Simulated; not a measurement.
# ZrTiCu (I4mm): convergence with ecutrho ratio

Aim: find how far ecutrho ratio must go before the results for ZrTiCu settle, at r2SCAN. This setting moves, with any that are tied to it; all else stays.

Everything below comes from runs of the program. Logs are shortened: lines on timing, memory, paths and dates and some standing lists are left out, and cuts for length are marked.

### 1 The crystal as given

Symmetry: I4mm, No. 107, tetragonal system. The conventional cell has a = 3.079 Å, b = 3.079 Å, c = 10.893 Å, α = 90.00°, β = 90.00°, γ = 90.00°. Zr (site symmetry 4mm) is surrounded by 4 Cu at 2.92 Å and 4 Ti at 2.98 Å and 4 Zr at 3.08 Å. Cu (site symmetry 4mm) has 4 Ti at 2.63 Å and 4 Zr at 2.92 Å as nearest neighbours. Ti (site symmetry 4mm) has 4 Cu at 2.63 Å and 4 Zr at 2.98 Å as nearest neighbours.

The cell comes from a database or a generator and needn't be the stable form of this composition.

### 2 With ecutrho ratio 4

The input, input.yaml:

```yaml
crystal:
  lattice:
    - [-1.53967496, 1.53967496, 5.44650779]
    - [1.53967496, -1.53967496, 5.44650779]
    - [1.53967496, 1.53967496, -5.44650779]
  atoms:
    - { symbol: Zr, position: [0.33583577, 0.33583577, 0.0] }
    - { symbol: Cu, position: [0.01462408, 0.01462408, 0.0] }
    - { symbol: Ti, position: [0.64954014, 0.64954014, 0.0] }
hamiltonian:
  xc: r2scan
  pseudopotentials: { kind: paw_fr }
magnetization:
  noncollinear: true
  spin_orbit: true
kpoints:
  mp_grid: { grid: [10, 10, 10] }
scf:
  occupations: { method: gaussian, width: 0.1 }
output:
  forces: true
  stress: true
  eigenvalues: true
basis:
  ecutrho_ratio: 4
```

Potentials or basis: built-in PAW.

Run with:

```console
dft run input.yaml --threads 2 --pin off --max-ram 5632MiB --backend cpu --events-out ev --progress --plain --runs-dir out
```

Output:

```text
Warning: RAYON_NUM_THREADS=2 ignored (pool sized by the plan → 2); use --threads N
basis.fft_grid_basis auto: the FFT boxes are laid along the combinations [[1, 0, 1], [0, 1, 1], [0, 0, 1]] of the cell's own vectors, 3.079, 3.079 and 5.866 Å long. The dense box has 24×24×45 points. Along the cell's own vectors, as sized, it would have 45×45×45, 3.52 times as many. Of the 8 symmetry operations that the crystal satisfies within crystal.symmetry.tolerance (time reversal apart; of a slab, those that keep its plane) the dense box along the cell's own vectors carries 8, and the one as laid loses 6 of those. basis.fft_grid_basis: typed keeps the cell's own vectors: state it where this run's energies or levels are differenced outside the engine with another run's, or held beside a run that keeps those vectors.
Engine: dft, aarch64-unknown-linux-gnu
Pseudopotentials: kind: paw_fr
Pseudopotential: Zr, paw_fr, valence charge 12, recommended cutoff 500 eV (meta_gga), Zr.paw#standard-fr
Pseudopotential: Cu, paw_fr, valence charge 19, recommended cutoff 500 eV (meta_gga), Cu.paw#standard-fr
Pseudopotential: Ti, paw_fr, valence charge 12, recommended cutoff 500 eV (meta_gga), Ti.paw#standard-fr
Functional definition: r2SCAN
  parameter k0 = 0.174
  parameter k1 = 0.065
  parameter a1 = 4.9479
  exchange = r2scan_x(k0 = k0, k1 = k1, a1 = a1)
  correlation = r2scan_c
non-collinear run that drives no moment, with spin-orbit: no starting moment large enough to seed its density (crystal.atoms[].spin), no starting occupations that ask for one, no magnetisation constraint and no magnetic field, so the semilocal B_xc is pinned to zero
Crystal: 3 atoms, lattice volume = 51.646 Å³
Basis set: ecut = 500 eV, 1351 PW (Γ), FFT grids on a1+a3, a2+a3, a3, exchange–correlation on 96×96×180 points (64 copies of the dense FFT grid, shifted against one another)
Bands: 52, of which v1, the nominal top of the filled ones, is band 43 counted from 1 (42 counted from 0)
Symmetry: 8 space group operations + 8 with time reversal
Magnetic group: BNS 107.228 (UNI 888), of the structure as read, at distance tolerance 3.7e-5 Å
k-points: 102 of 1000 (time reversal used)
Projection manifold: j_resolved (fully-relativistic pseudo-atomic orbitals)
Non-local potential: Zr, projectors of the file, l = 0: 3, l = 1: 4, l = 2: 4, l = 3: 4
Non-local potential: Cu, projectors of the file, l = 0: 3, l = 1: 4, l = 2: 6, l = 3: 2
Non-local potential: Ti, projectors of the file, l = 0: 3, l = 1: 4, l = 2: 6, l = 3: 2
PAW form: soft (Blöchl's): semilocal exchange-correlation on the pseudo side does not see the compensation charge
[... 24 lines left out ...]
SCF 1 converged in 13 iterations: F = -13323.492916 eV  dr2 = 1.36e-8
SCF converged after 13 iterations
Magnetization: |M| = 0.0000 μB,  M = (+0.0000, +0.0000, +0.0000) μB
Absolute magnetization: 0.0000 μB (∫|m|)
  site 0: m = (+0.0000, +0.0000, +0.0000) μB, |m| = 0.0000 μB  (R = 1.21 Å)
  site 1: m = (+0.0000, +0.0000, +0.0000) μB, |m| = 0.0000 μB  (R = 1.08 Å)
  site 2: m = (+0.0000, +0.0000, +0.0000) μB, |m| = 0.0000 μB  (R = 1.08 Å)
Free energy (F): -13323.492916 eV
Harris-Foulkes:  -13323.492916 eV  (|F-HF|=1.01e-8)
Internal energy: -13323.483420 eV  (E = F + TS)
E sigma→0 (E₀):  -13323.488168 eV
Entropy (-TS):   -0.009495 eV (-3.165 meV/atom)
Fermi energy:    14.681778 eV
--- Per-component energies (eV) ---
  E_band       = -688.235682
  E_kinetic    = 903.964451
  E_local      = -6498.742119  (includes V_loc(G=0)·N_el)
  E_nonlocal   = 475.432052
  E_hartree    = 2806.026066
  E_xc         = -332.706590
  E_vxc        = -469.511317  (∫ρ·V_xc dr)
  E_paw        = -5692.809854  (= ΣΔE_a)
  E_vpaw       = -742.370170  (= ΣTr[D̂ρ^β])
  E_aug_tail   = 0.000237  (compensation charges beyond the density's cutoff)
  E_vtau       = 30.938777  (kinetic-family band-sum trace: ∫τ·v_τ [+ j·A + Jᵃ·Aᵃ] dr)
  E_ewald      = -4983.928091
  E_core_change = -0.719572  (= ΣΔE_core)
  E_smearing   = -0.009495  (= −TS)
  E_closure    = 0.000000  (closes the sum)
  Σ components = -13323.492916   (vs F -13323.492916, Δ=0.00e0)
--- Forces (eV/Å), atoms counted from 1 ---
  atom   1  Zr     0.00000000     0.00000000    -0.00553779
  atom   2  Cu     0.00000000    -0.00000000     0.02565847
  atom   3  Ti     0.00000000    -0.00000000    -0.02013874
  max |Σ_I F_I| component: 1.81e-5 eV/Å
--- Stress (GPa, compression-positive) ---
       -0.100627       0.000000      -0.000000
        0.000000      -0.100627       0.000000
       -0.000000       0.000000       0.265408
  P = ⅓ Tr σ = 0.0214 GPa (0.214 kbar)
--- Band table (eV; the first three rows and the last of 102) ---
  k-point 0: bands = ["-102.3525", "-102.3525", "-59.9129", "-59.9129", "-57.3450", "-57.3450", "-57.3015", "-57.3015", "-44.7383", "-44.7383", "-35.5998", "-35.5998", "-20.3007", "-20.3007", "-19.6734", "-19.6734", "-19.6103", "-19.6103", "-13.9401", "-13.9401", "-12.2790", "-12.2790", "-12.0266", "-12.0266", "7.1791", "7.1791", "10.5163", "10.5163", "10.5215", "10.5215", "11.3408", "11.3408", "11.4069", "11.4069", "11.4317", "11.4317", "11.5642", "11.5642", "13.0052", "13.0052", "13.9203", "13.9203", "15.1274", "15.1274", "16.0929", "16.0929", "16.1289", "16.1289", "16.8102", "16.8102", "17.0947", "17.0947"]
  k-point 1: bands = ["-102.3525", "-102.3525", "-59.9132", "-59.9132", "-57.3456", "-57.3456", "-57.3016", "-57.3016", "-44.7341", "-44.7341", "-35.5844", "-35.5844", "-20.3104", "-20.3098", "-19.6789", "-19.6776", "-19.6303", "-19.6303", "-13.9697", "-13.9683", "-12.2991", "-12.2985", "-12.1014", "-12.1013", "7.5694", "7.5736", "10.5767", "10.5852", "10.6487", "10.6499", "11.2122", "11.2131", "11.3078", "11.3319", "11.4691", "11.4828", "11.9479", "11.9530", "13.2749", "13.2783", "13.7676", "13.7714", "15.1633", "15.1695", "15.8615", "15.8703", "16.0406", "16.0466", "16.1990", "16.2211", "16.7802", "16.7854"]
  k-point 2: bands = ["-102.3523", "-102.3523", "-59.9140", "-59.9139", "-57.3470", "-57.3470", "-57.3019", "-57.3018", "-44.7233", "-44.7232", "-35.5444", "-35.5443", "-20.3371", "-20.3353", "-19.6906", "-19.6870", "-19.6816", "-19.6810", "-14.0517", "-14.0499", "-12.3395", "-12.3388", "-12.2876", "-12.2872", "8.6270", "8.6352", "10.7567", "10.7761", "10.8620", "10.8920", "11.0944", "11.1435", "11.1641", "11.2076", "11.2745", "11.3017", "12.8517", "12.8787", "13.4673", "13.4745", "13.7935", "13.8003", "15.1108", "15.1187", "15.6652", "15.6780", "15.7428", "15.7658", "16.0658", "16.0854", "16.2669", "16.2718"]
  k-point 101: bands = ["-102.3525", "-102.3525", "-59.9129", "-59.9129", "-57.3450", "-57.3450", "-57.3015", "-57.3015", "-44.7383", "-44.7383", "-35.6000", "-35.6000", "-20.2992", "-20.2992", "-19.6709", "-19.6709", "-19.6103", "-19.6103", "-13.9442", "-13.9442", "-12.2855", "-12.2855", "-12.0261", "-12.0261", "8.1535", "8.1535", "9.6789", "9.6789", "10.4245", "10.4245", "10.4768", "10.4768", "11.3398", "11.3398", "11.4002", "11.4002", "11.5640", "11.5640", "13.3091", "13.3091", "13.7274", "13.7274", "14.9462", "14.9462", "15.6463", "15.6463", "15.6819", "15.6819", "17.0776", "17.0776", "17.4240", "17.4240"]
```

It took 2.2 min on 2 threads of Arm Neoverse V1, shared host; peak memory 1.1 GiB.

Results:

| Item | Value |
| --- | --- |
| Free energy | -13323.4929 eV |
| Pressure | 0.0 GPa |
| Largest force | 0.026 eV/Å |
| Band gap on the k mesh | none (metal or under the smearing width) |

### 3 With ecutrho ratio 5

Edit input.yaml of step 2 so:

```diff
@@ -24,2 +24,2 @@
 basis:
-  ecutrho_ratio: 4
+  ecutrho_ratio: 5
```

Potentials or basis: built-in PAW.

Run with:

```console
dft run input.yaml --threads 2 --pin off --max-ram 5632MiB --backend cpu --events-out ev --progress --plain --runs-dir out
```

Run time: 2 min. Hardware: 2 threads of Arm Neoverse V1, shared host; peak memory 1.2 GiB.

Results:

- Free energy: -13323.4929 eV
- Pressure: 0.0 GPa
- Largest force: 0.026 eV/Å
- Band gap on the k mesh: none (metal or under the smearing width)

### 4 With ecutrho ratio 6

Edit input.yaml of step 3 so:

```diff
@@ -24,2 +24,2 @@
 basis:
-  ecutrho_ratio: 5
+  ecutrho_ratio: 6
```

Run with:

```console
dft run input.yaml --threads 2 --pin off --max-ram 5632MiB --backend cpu --events-out ev --progress --plain --runs-dir out
```

It took 2 min on 2 threads of Arm Neoverse V1, shared host; peak memory 1.2 GiB.

Results:

```
Free energy            : -13323.4929 eV
Pressure               : 0.0 GPa
Largest force          : 0.026 eV/Å
Band gap on the k mesh : none (metal or under the smearing width)
```

### 5 With ecutrho ratio 8

Edit input.yaml of step 4 so:

```diff
@@ -24,2 +24,2 @@
 basis:
-  ecutrho_ratio: 6
+  ecutrho_ratio: 8
```

Run with:

```console
dft run input.yaml --threads 2 --pin off --max-ram 5632MiB --backend cpu --events-out ev --progress --plain --runs-dir out
```

Wall time 2 min (2 threads of Arm Neoverse V1, shared host); peak memory 1.3 GiB.

The run converged. Its results:

```yaml
Free_energy: -13323.4929 eV
Pressure: 0.0 GPa
Largest_force: 0.026 eV/Å
Band_gap_on_the_k_mesh: none (metal or under the smearing width)
```

### 6 With ecutrho ratio 10

Edit input.yaml of step 5 so:

```diff
@@ -24,2 +24,2 @@
 basis:
-  ecutrho_ratio: 8
+  ecutrho_ratio: 10
```

Potentials or basis: built-in PAW.

Run with:

```console
dft run input.yaml --threads 2 --pin off --max-ram 5632MiB --backend cpu --events-out ev --progress --plain --runs-dir out
```

Wall time 2.1 min (2 threads of Arm Neoverse V1, shared host); peak memory 1.5 GiB.

It converged, with:

| Quantity | Value |
| --- | --- |
| Free energy | -13323.4929 eV |
| Pressure | 0.0 GPa |
| Largest force | 0.026 eV/Å |
| Band gap on the k mesh | none (metal or under the smearing width) |

### 7 With ecutrho ratio 12

Edit input.yaml of step 6 so:

```diff
@@ -24,2 +24,2 @@
 basis:
-  ecutrho_ratio: 10
+  ecutrho_ratio: 12
```

Run with:

```console
dft run input.yaml --threads 2 --pin off --max-ram 5632MiB --backend cpu --events-out ev --progress --plain --runs-dir out
```

Wall time 2.1 min (2 threads of Arm Neoverse V1, shared host); peak memory 1.6 GiB.

It converged, with:

| Property | Result |
| --- | --- |
| Free energy | -13323.4929 eV |
| Pressure | 0.0 GPa |
| Largest force | 0.026 eV/Å |
| Band gap on the k mesh | none (metal or under the smearing width) |

### 8 Summary

```tsv
ecutrho ratio	energy less the tightest run, at zero smearing (meV/atom)	SCF cycles	CPU time (s)	peak memory (GiB)
4	0.00	13	260	1.1
5	0.00	13	240	1.2
6	0.00	13	240	1.2
8	0.00	13	240	1.3
10	0.00	13	250	1.5
12	0.00	13	250	1.6
```

Against the tightest run, the energy stays within 1 meV/atom from 4 on. The tightest run that finished is the yardstick and may itself not be fully converged.

Caveats: the PAW data sets come from PBE, with cores solved anew for the run's functional, which leaves a small shift of forces and pressure.
